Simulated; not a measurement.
# C₂H₉AlSSi: single points with varied inputs

How do the results and run time of C₂H₉AlSSi respond when the settings are drawn wide?

Computed with an electronic-structure code, Gaussian basis. Level: the settings change from run to run.

### Step 1. The molecule

An earlier PBE0-D4 in a triple-zeta def2 set relaxation fixed the geometry.

14 atoms, charge 0, spin multiplicity 1.

Atoms are counted from 1 here; the program's logs count them from 0.

Bond lengths: C1–S2 1.815 Å, C1–H6 1.089 Å, C1–H7 1.089 Å, C1–H8 1.090 Å, S2–Si3 2.275 Å, S2–Al5 2.459 Å, Si3–C4 1.875 Å, Si3–Al5 2.400 Å, Si3–H9 1.493 Å, C4–H10 1.094 Å, C4–H11 1.092 Å, C4–H12 1.092 Å, Al5–H13 1.587 Å, Al5–H14 1.588 Å. Angles: S2–C1–H6 107.7°, S2–C1–H7 109.0°, S2–C1–H8 110.9°, H6–C1–H7 110.1°, H6–C1–H8 109.1°, H7–C1–H8 110.0°, C1–S2–Si3 99.6°, C1–S2–Al5 99.7°, Si3–S2–Al5 60.8°, S2–Si3–C4 106.6°, S2–Si3–Al5 63.4°, S2–Si3–H9 101.7°, C4–Si3–Al5 125.2°, C4–Si3–H9 109.4°, Al5–Si3–H9 125.4°, Si3–C4–H10 109.3°, Si3–C4–H11 111.7°, Si3–C4–H12 110.6° and more.

### Step 2. BHLYP/STO-3G

Options: D4 dispersion, high accuracy.

File in.yaml:

```yaml
crystal:
  periodic: [false, false, false]
  atoms:
    - {symbol: C, position_ang: [-1.997721, 0.885573, 0.705078]}
    - {symbol: S, position_ang: [-0.381382, 1.252919, -0.034644]}
    - {symbol: Si, position_ang: [0.597529, -0.791810, 0.154030]}
    - {symbol: C, position_ang: [2.400288, -0.484883, 0.568413]}
    - {symbol: Al, position_ang: [-0.443286, -0.288907, -1.949404]}
    - {symbol: H, position_ang: [-2.699923, 1.643332, 0.360021]}
    - {symbol: H, position_ang: [-1.907828, 0.924292, 1.789676]}
    - {symbol: H, position_ang: [-2.352478, -0.097333, 0.395627]}
    - {symbol: H, position_ang: [-0.098582, -1.351373, 1.350940]}
    - {symbol: H, position_ang: [2.925695, -1.442383, 0.627115]}
    - {symbol: H, position_ang: [2.513469, 0.030406, 1.524083]}
    - {symbol: H, position_ang: [2.879218, 0.107727, -0.213428]}
    - {symbol: H, position_ang: [0.520717, 0.258353, -3.084914]}
    - {symbol: H, position_ang: [-1.968515, -0.675214, -2.163889]}
basis:
  gaussian: {orbitals: STO-3G}
hamiltonian: {xc: {name: BHLYP}, dispersion: d4}
accuracy: high
output: {forces: true}
```

Launch:

```bash
dft run in.yaml --threads 4 --pin off --events-out ev --progress --plain --max-ram 10444MiB
```

The program printed, cut to the lines that bear on the results:

```text
Functional definition: BHLYP
  name "BHLYP"
  cite "Becke, J. Chem. Phys. 98, 1372 (1993) doi:10.1063/1.464304"
  cite "Becke, Phys. Rev. A 38, 3098 (1988) doi:10.1103/PhysRevA.38.3098"
  cite "Lee, Yang & Parr, Phys. Rev. B 37, 785 (1988) doi:10.1103/PhysRevB.37.785"
[...]
993 factors; integrals over basis functions are off by at most 4.5e-9 eV
[...]
mean field -27214.07718021 eV, -1000.0988900086 hartree, gradient 5.8e-8 eV, S^2 0.000000; 0 other end points of the search recorded, 0 dependent functions left out
[...]
reference -27214.07720960 eV, -1000.0988910887 hartree; 32, 32 occupied and 14, 14 virtual orbitals, 993 factors
Total energy: -27214.58280102 eV, -1000.1174712307 hartree
Atom 0 at    -1.997721     0.885573     0.705078 Å, force     0.602636     0.148869    -0.286646 eV/Å
Atom 1 at    -0.381382     1.252919    -0.034644 Å, force     0.333564    -0.938260    -0.815031 eV/Å
Atom 2 at     0.597529    -0.791810     0.154030 Å, force    -1.764158     0.108119    -0.976572 eV/Å
Atom 3 at     2.400288    -0.484883     0.568413 Å, force    -0.224850    -0.063167     0.079707 eV/Å
Atom 4 at    -0.443286    -0.288907    -1.949404 Å, force     0.107597     0.578755     0.589798 eV/Å
Atom 5 at    -2.699923     1.643332     0.360021 Å, force    -0.218485    -0.028952     0.164861 eV/Å
Atom 6 at    -1.907828     0.924292     1.789676 Å, force    -0.283618    -0.051426     0.119771 eV/Å
Atom 7 at    -2.352478    -0.097333     0.395627 Å, force    -0.198288    -0.045762     0.127929 eV/Å
Atom 8 at    -0.098582    -1.351373     1.350940 Å, force     0.745675     0.490574    -0.909653 eV/Å
Atom 9 at     2.925695    -1.442383     0.627115 Å, force    -0.020890     0.227216     0.056082 eV/Å
Atom 10 at     2.513469     0.030406     1.524083 Å, force     0.157684    -0.052044    -0.139866 eV/Å
Atom 11 at     2.879218     0.107727    -0.213428 Å, force    -0.005812    -0.046339     0.193387 eV/Å
Atom 12 at     0.520717     0.258353    -3.084914 Å, force    -1.266805    -0.742609     1.486277 eV/Å
Atom 13 at    -1.968515    -0.675214    -2.163889 Å, force     2.035749     0.415026     0.309955 eV/Å
Dipole moment:    -0.064203    -0.148912     0.148934 e Å
```

Run time: 1.9 s. Hardware: 4 threads of Arm Neoverse V2, shared host.

Largest force 2.101 eV/Å, dipole 1.06 D.

### Step 3. r2SCANh/aug-pcseg-2

Set apart from the defaults: atoms shaken by 0.15 Å, the search for lower states set to light.

File in.yaml:

```yaml
crystal:
  periodic: [false, false, false]
  atoms:
    - {symbol: C, position_ang: [-1.884358, 0.760661, 0.942513]}
    - {symbol: S, position_ang: [-0.405079, 1.265857, 0.018628]}
    - {symbol: Si, position_ang: [0.524516, -0.684314, 0.304939]}
    - {symbol: C, position_ang: [2.387620, -0.423523, 0.678441]}
    - {symbol: Al, position_ang: [-0.993385, -0.351287, -1.667109]}
    - {symbol: H, position_ang: [-2.983285, 1.435657, 0.489580]}
    - {symbol: H, position_ang: [-1.750510, 1.071712, 1.807268]}
    - {symbol: H, position_ang: [-2.214327, -0.291829, 0.472580]}
    - {symbol: H, position_ang: [0.012607, -1.276502, 1.622604]}
    - {symbol: H, position_ang: [3.188515, -1.814511, 0.700771]}
    - {symbol: H, position_ang: [2.499009, -0.030021, 1.574417]}
    - {symbol: H, position_ang: [2.955126, 0.096165, -0.296748]}
    - {symbol: H, position_ang: [0.416504, 0.288833, -3.059932]}
    - {symbol: H, position_ang: [-1.989345, -0.591406, -2.233454]}
basis:
  gaussian: {orbitals: aug-pcseg-2}
hamiltonian: {xc: {name: r2SCANh}}
scf: {lower_state_search: light}
```

Same command.

The program printed, cut to the lines that bear on the results:

```text
Functional definition: r2SCANh
  name "r2SCANh"
  cite "Bursch, Neugebauer, Ehlert & Grimme, J. Chem. Phys. 156, 134105 (2022) doi:10.1063/5.0086040"
  cite "Furness, Kaplan, Ning, Perdew & Sun, J. Phys. Chem. Lett. 11, 8208 (2020) doi:10.1021/acs.jpclett.0c02405"
  cite "Furness, Kaplan, Ning, Perdew & Sun, J. Phys. Chem. Lett. 11, 9248 (2020) doi:10.1021/acs.jpclett.0c03077"
  parent r2scan
[...]
1933 factors; their error is unknown
[...]
mean field -27521.82994397 eV, -1011.4085954744 hartree, gradient 3.1e-5 eV, S^2 0.000000; 0 other end points of the search recorded, 0 dependent functions left out
reference -27521.82997185 eV, -1011.4085964989 hartree; 32, 32 occupied and 417, 417 virtual orbitals, 1933 factors
Total energy: -27521.82997185 eV, -1011.4085964989 hartree
```

Wall time 18 s (4 threads of Arm Neoverse V2, shared host); peak memory 1.6 GiB.

### Step 4. HF/6-31G*

File in.yaml:

```yaml
crystal:
  periodic: [false, false, false]
  atoms:
    - {symbol: C, position_ang: [-1.997721, 0.885573, 0.705078]}
    - {symbol: S, position_ang: [-0.381382, 1.252919, -0.034644]}
    - {symbol: Si, position_ang: [0.597529, -0.791810, 0.154030]}
    - {symbol: C, position_ang: [2.400288, -0.484883, 0.568413]}
    - {symbol: Al, position_ang: [-0.443286, -0.288907, -1.949404]}
    - {symbol: H, position_ang: [-2.699923, 1.643332, 0.360021]}
    - {symbol: H, position_ang: [-1.907828, 0.924292, 1.789676]}
    - {symbol: H, position_ang: [-2.352478, -0.097333, 0.395627]}
    - {symbol: H, position_ang: [-0.098582, -1.351373, 1.350940]}
    - {symbol: H, position_ang: [2.925695, -1.442383, 0.627115]}
    - {symbol: H, position_ang: [2.513469, 0.030406, 1.524083]}
    - {symbol: H, position_ang: [2.879218, 0.107727, -0.213428]}
    - {symbol: H, position_ang: [0.520717, 0.258353, -3.084914]}
    - {symbol: H, position_ang: [-1.968515, -0.675214, -2.163889]}
basis:
  gaussian: {orbitals: "6-31G*"}
hamiltonian: {xc: {name: HF}}
output: {forces: true}
```

The command is unchanged.

The program printed, cut to the lines that bear on the results:

```text
Functional definition: HF
  name "HF"
  cite "Fock, Z. Phys. 61, 126 (1930) doi:10.1007/BF01340294"
  parent pbe
[...]
1072 factors; integrals over basis functions are off by at most 1.0e-3 eV
[...]
mean field -27464.96560880 eV, -1009.3188697009 hartree, gradient 1.4e-5 eV, S^2 0.000000; 0 other end points of the search recorded, 0 dependent functions left out
[...]
reference -27464.96560880 eV, -1009.3188697009 hartree; 32, 32 occupied and 73, 73 virtual orbitals, 1072 factors
Total energy: -27464.96560880 eV, -1009.3188697009 hartree
Atom 0 at    -1.997721     0.885573     0.705078 Å, force    -0.477717     0.023076     0.211114 eV/Å
Atom 1 at    -0.381382     1.252919    -0.034644 Å, force     0.131667     0.197476    -0.006881 eV/Å
Atom 2 at     0.597529    -0.791810     0.154030 Å, force    -0.218909    -0.208019     0.321357 eV/Å
[...]
Atom 4 at    -0.443286    -0.288907    -1.949404 Å, force    -0.040482    -0.052744    -0.344669 eV/Å
Atom 5 at    -2.699923     1.643332     0.360021 Å, force     0.158261    -0.253369     0.163568 eV/Å
Atom 6 at    -1.907828     0.924292     1.789676 Å, force    -0.100002    -0.015496    -0.320227 eV/Å
Atom 7 at    -2.352478    -0.097333     0.395627 Å, force     0.030929     0.330964     0.165788 eV/Å
Atom 8 at    -0.098582    -1.351373     1.350940 Å, force     0.132647     0.043840    -0.235605 eV/Å
Atom 9 at     2.925695    -1.442383     0.627115 Å, force    -0.041032     0.237593     0.013330 eV/Å
Atom 10 at     2.513469     0.030406     1.524083 Å, force     0.028724    -0.122597    -0.233072 eV/Å
Atom 11 at     2.879218     0.107727    -0.213428 Å, force    -0.044788    -0.121031     0.210938 eV/Å
Atom 12 at     0.520717     0.258353    -3.084914 Å, force    -0.034622    -0.040477     0.004594 eV/Å
Atom 13 at    -1.968515    -0.675214    -2.163889 Å, force     0.059325    -0.008501    -0.024073 eV/Å
Dipole moment:    -0.022713    -0.160953     0.432345 e Å
```

Wall time 0.85 s (4 threads of Arm Neoverse V2, shared host).

Largest force 0.523 eV/Å, dipole 2.22 D.

### Step 5. wB97X-V/ANO-RCC-VTZP

Changes to in.yaml since step 4:

```diff
@@ -18,4 +18,4 @@
 basis:
-  gaussian: {orbitals: "6-31G*"}
-hamiltonian: {xc: {name: HF}}
+  gaussian: {orbitals: ANO-RCC-VTZP}
+hamiltonian: {xc: {name: wB97X-V}}
 output: {forces: true}
```

Launched as before.

The program printed, cut to the lines that bear on the results:

```text
Functional definition: wB97X-V
  name "wB97X-V"
  cite "Mardirossian & Head-Gordon, Phys. Chem. Chem. Phys. 16, 9904 (2014) doi:10.1039/C3CP54374A"
  cite "Becke, J. Chem. Phys. 107, 8554 (1997) doi:10.1063/1.475007"
  cite "Vydrov & Van Voorhis, J. Chem. Phys. 133, 244103 (2010) doi:10.1063/1.3521275"
[...]
      + integral(e_c_pw_opposite_spin*poly(b97_u_opposite, cos0, cos1)) + vv10(b, c)
2029 factors; their error is unknown
572 factors; integrals over basis functions are off by at most 7.3e-6 eV
[...]
mean field -27588.22702360 eV, -1013.8486431455 hartree, gradient 5.4e-5 eV, S^2 0.000000; 0 other end points of the search recorded, 0 dependent functions left out
[...]
reference -27588.22701988 eV, -1013.8486430088 hartree; 32, 32 occupied and 256, 256 virtual orbitals, 2029 factors
Total energy: -27588.22701988 eV, -1013.8486430088 hartree
Relativity: scalar
[...]
Atom 4 at    -0.443286    -0.288907    -1.949404 Å, force    -0.001639    -0.012404    -0.047599 eV/Å
Atom 5 at    -2.699923     1.643332     0.360021 Å, force    -0.012466    -0.005938     0.012664 eV/Å
Atom 6 at    -1.907828     0.924292     1.789676 Å, force    -0.013738    -0.002114     0.005460 eV/Å
Atom 7 at    -2.352478    -0.097333     0.395627 Å, force    -0.015434    -0.007192     0.008785 eV/Å
Atom 8 at    -0.098582    -1.351373     1.350940 Å, force     0.026471     0.011880    -0.042406 eV/Å
Atom 9 at     2.925695    -1.442383     0.627115 Å, force     0.019117    -0.003692     0.005415 eV/Å
Atom 10 at     2.513469     0.030406     1.524083 Å, force     0.006929     0.002924     0.004696 eV/Å
Atom 11 at     2.879218     0.107727    -0.213428 Å, force     0.013825     0.012181    -0.008075 eV/Å
Atom 12 at     0.520717     0.258353    -3.084914 Å, force    -0.041513    -0.024333     0.035332 eV/Å
Atom 13 at    -1.968515    -0.675214    -2.163889 Å, force     0.059280     0.014118     0.000806 eV/Å
Dipole moment:    -0.017504    -0.040831     0.464077 e Å
```

Wall time 33 s (4 threads of Arm Neoverse V2, shared host); peak memory 1.9 GiB.

Largest force 0.113 eV/Å, dipole 2.24 D.

### Step 6. LC-wPBE/x2c-TZVPPall

Changes to in.yaml since step 5:

```diff
@@ -18,4 +18,4 @@
 basis:
-  gaussian: {orbitals: ANO-RCC-VTZP}
-hamiltonian: {xc: {name: wB97X-V}}
+  gaussian: {orbitals: x2c-TZVPPall}
+hamiltonian: {xc: {name: LC-wPBE}}
 output: {forces: true}
```

Same command.

The program printed, cut to the lines that bear on the results:

```text
Functional definition: LC-wPBE
  name "LC-wPBE"
  cite "Vydrov & Scuseria, J. Chem. Phys. 125, 234109 (2006) doi:10.1063/1.2409292"
  cite "Heyd & Scuseria, J. Chem. Phys. 120, 7274 (2004) doi:10.1063/1.1668634"
  cite "Ernzerhof & Perdew, J. Chem. Phys. 109, 3313 (1998) doi:10.1063/1.476928"
  cite "Perdew, Burke & Ernzerhof, Phys. Rev. Lett. 77, 3865 (1996) doi:10.1103/PhysRevLett.77.3865"
  parent pbe
[...]
1752 factors; their error is unknown
580 factors; integrals over basis functions are off by at most 2.9e-5 eV
[...]
mean field -27583.23454200 eV, -1013.6651728307 hartree, gradient 5.7e-5 eV, S^2 0.000000; 0 other end points of the search recorded, 0 dependent functions left out
[...]
reference -27583.23454201 eV, -1013.6651728311 hartree; 32, 32 occupied and 282, 282 virtual orbitals, 1752 factors
Total energy: -27583.23454201 eV, -1013.6651728311 hartree
Relativity: scalar
[...]
Atom 4 at    -0.443286    -0.288907    -1.949404 Å, force     0.027839     0.020596     0.087144 eV/Å
Atom 5 at    -2.699923     1.643332     0.360021 Å, force     0.040303    -0.063481     0.039832 eV/Å
Atom 6 at    -1.907828     0.924292     1.789676 Å, force    -0.022492    -0.003648    -0.080904 eV/Å
Atom 7 at    -2.352478    -0.097333     0.395627 Å, force     0.016368     0.067773     0.029434 eV/Å
Atom 8 at    -0.098582    -1.351373     1.350940 Å, force     0.058693     0.035442    -0.111295 eV/Å
Atom 9 at     2.925695    -1.442383     0.627115 Å, force    -0.036612     0.079568    -0.001875 eV/Å
Atom 10 at     2.513469     0.030406     1.524083 Å, force    -0.013922    -0.046844    -0.082871 eV/Å
Atom 11 at     2.879218     0.107727    -0.213428 Å, force    -0.035851    -0.043922     0.061510 eV/Å
Atom 12 at     0.520717     0.258353    -3.084914 Å, force    -0.068274    -0.041463     0.067864 eV/Å
Atom 13 at    -1.968515    -0.675214    -2.163889 Å, force     0.103224     0.020818     0.008886 eV/Å
Dipole moment:    -0.016433    -0.036838     0.471350 e Å
```

Wall time 5.5 s (4 threads of Arm Neoverse V2, shared host); peak memory 0.8 GiB.

Largest force 0.263 eV/Å, dipole 2.27 D.

### Step 7. r2SCANh/def2-TZVPD

This run has charge +1, multiplicity 2, restricted open-shell orbitals, density fitting with def2-universal-jkfit.

Changes to in.yaml since step 6:

```diff
@@ -18,4 +18,6 @@
 basis:
-  gaussian: {orbitals: x2c-TZVPPall}
-hamiltonian: {xc: {name: LC-wPBE}}
+  gaussian: {orbitals: def2-TZVPD, fitting: {mean_field: def2-universal-jkfit}}
+total_charge: 1
+magnetization: {spin_polarized: false, initial_magnetization: 1}
+hamiltonian: {xc: {name: r2SCANh}}
 output: {forces: true}
```

The command is unchanged.

The program printed, cut to the lines that bear on the results:

```text
Functional definition: r2SCANh
  name "r2SCANh"
  cite "Bursch, Neugebauer, Ehlert & Grimme, J. Chem. Phys. 156, 134105 (2022) doi:10.1063/5.0086040"
  cite "Furness, Kaplan, Ning, Perdew & Sun, J. Phys. Chem. Lett. 11, 8208 (2020) doi:10.1021/acs.jpclett.0c02405"
  cite "Furness, Kaplan, Ning, Perdew & Sun, J. Phys. Chem. Lett. 11, 9248 (2020) doi:10.1021/acs.jpclett.0c03077"
  parent r2scan
[...]
696 factors; integrals over basis functions are off by at most 6.9e-1 eV
[...]
mean field -27521.12588728 eV, -1011.3827218685 hartree, gradient 4.8e-5 eV, S^2 0.750000; 2 other end points of the search recorded, 0 dependent functions left out
[...]
reference -27521.12590582 eV, -1011.3827225496 hartree; 32, 31 occupied and 255, 256 virtual orbitals, 696 factors
Total energy: -27521.12590582 eV, -1011.3827225496 hartree
[...]
Atom 4 at    -0.443286    -0.288907    -1.949404 Å, force    -1.217224     1.149759    -2.077023 eV/Å
Atom 5 at    -2.699923     1.643332     0.360021 Å, force     0.087071    -0.019196    -0.038235 eV/Å
Atom 6 at    -1.907828     0.924292     1.789676 Å, force     0.056663     0.013415    -0.077605 eV/Å
Atom 7 at    -2.352478    -0.097333     0.395627 Å, force    -0.005028     0.091246    -0.009542 eV/Å
Atom 8 at    -0.098582    -1.351373     1.350940 Å, force    -0.207335    -0.347595    -0.566041 eV/Å
Atom 9 at     2.925695    -1.442383     0.627115 Å, force     0.008854     0.063884     0.013693 eV/Å
Atom 10 at     2.513469     0.030406     1.524083 Å, force    -0.389654    -0.008793     0.033679 eV/Å
Atom 11 at     2.879218     0.107727    -0.213428 Å, force     0.057804    -0.017467     0.076947 eV/Å
Atom 12 at     0.520717     0.258353    -3.084914 Å, force     0.211727    -0.305485     0.361238 eV/Å
Atom 13 at    -1.968515    -0.675214    -2.163889 Å, force     0.271972    -0.243438     0.313820 eV/Å
Dipole moment:     0.039972    -0.305113     0.274234 e Å
```

It took 23 s on 4 threads of Arm Neoverse V2, shared host; peak memory 0.97 GiB.

Largest force 3.579 eV/Å.

### Step 8. B97/def2-TZVPD

Options: coordinates scaled by 0.92.

File in.yaml:

```yaml
crystal:
  periodic: [false, false, false]
  atoms:
    - {symbol: C, position_ang: [-1.837904, 0.814727, 0.648671]}
    - {symbol: S, position_ang: [-0.350871, 1.152686, -0.031872]}
    - {symbol: Si, position_ang: [0.549727, -0.728466, 0.141708]}
    - {symbol: C, position_ang: [2.208265, -0.446093, 0.522940]}
    - {symbol: Al, position_ang: [-0.407823, -0.265794, -1.793452]}
    - {symbol: H, position_ang: [-2.483929, 1.511866, 0.331219]}
    - {symbol: H, position_ang: [-1.755202, 0.850349, 1.646502]}
    - {symbol: H, position_ang: [-2.164280, -0.089547, 0.363977]}
    - {symbol: H, position_ang: [-0.090696, -1.243264, 1.242865]}
    - {symbol: H, position_ang: [2.691640, -1.326992, 0.576945]}
    - {symbol: H, position_ang: [2.312392, 0.027974, 1.402156]}
    - {symbol: H, position_ang: [2.648880, 0.099109, -0.196354]}
    - {symbol: H, position_ang: [0.479059, 0.237685, -2.838120]}
    - {symbol: H, position_ang: [-1.811034, -0.621196, -1.990778]}
basis:
  gaussian: {orbitals: def2-TZVPD}
hamiltonian: {xc: {name: B97}}
output: {forces: true}
```

Launched as before.

The program printed, cut to the lines that bear on the results:

```text
Functional definition: B97
  name "B97"
  cite "Becke, J. Chem. Phys. 107, 8554 (1997) doi:10.1063/1.475007"
[...]
      + integral(e_c_pw_opposite_spin*poly(b97_u_opposite, cos0, cos1, cos2))
1665 factors; their error is unknown
[...]
mean field -27526.48015729 eV, -1011.5794876619 hartree, gradient 2.5e-5 eV, S^2 0.000000; 0 other end points of the search recorded, 0 dependent functions left out
[...]
reference -27526.48019463 eV, -1011.5794890341 hartree; 32, 32 occupied and 255, 255 virtual orbitals, 1665 factors
Total energy: -27526.48019463 eV, -1011.5794890341 hartree
Atom 0 at    -1.837904     0.814727     0.648671 Å, force    -0.296588     0.094434     0.197733 eV/Å
Atom 1 at    -0.350871     1.152686    -0.031872 Å, force     2.849599     3.842999    -0.966992 eV/Å
Atom 2 at     0.549727    -0.728466     0.141708 Å, force    -0.340510    -2.219987    -0.581203 eV/Å
[...]
Atom 4 at    -0.407823    -0.265794    -1.793452 Å, force    -0.253084    -0.684698    -1.506427 eV/Å
Atom 5 at    -2.483929     1.511866     0.331219 Å, force    -2.701721     2.601635    -1.101172 eV/Å
Atom 6 at    -1.755202     0.850349     1.646502 Å, force     0.092211     0.102951     3.907015 eV/Å
Atom 7 at    -2.164280    -0.089547     0.363977 Å, force    -1.470112    -3.437119    -0.958758 eV/Å
Atom 8 at    -0.090696    -1.243264     1.242865 Å, force    -1.291028    -1.080725     2.143060 eV/Å
Atom 9 at     2.691640    -1.326992     0.576945 Å, force     1.935590    -3.267648     0.208959 eV/Å
Atom 10 at     2.312392     0.027974     1.402156 Å, force     0.472316     1.798649     3.333986 eV/Å
Atom 11 at     2.648880     0.099109    -0.196354 Å, force     1.787363     2.057230    -2.686342 eV/Å
Atom 12 at     0.479059     0.237685    -2.838120 Å, force     1.375188     0.762043    -1.637701 eV/Å
Atom 13 at    -1.811034    -0.621196    -1.990778 Å, force    -2.157470    -0.504485    -0.357281 eV/Å
Dipole moment:    -0.014595     0.048755     0.524084 e Å
```

Wall time 14 s (4 threads of Arm Neoverse V2, shared host); peak memory 1.2 GiB.

Largest force 4.881 eV/Å, dipole 2.53 D.

(Part 1 of 2 ends here.)
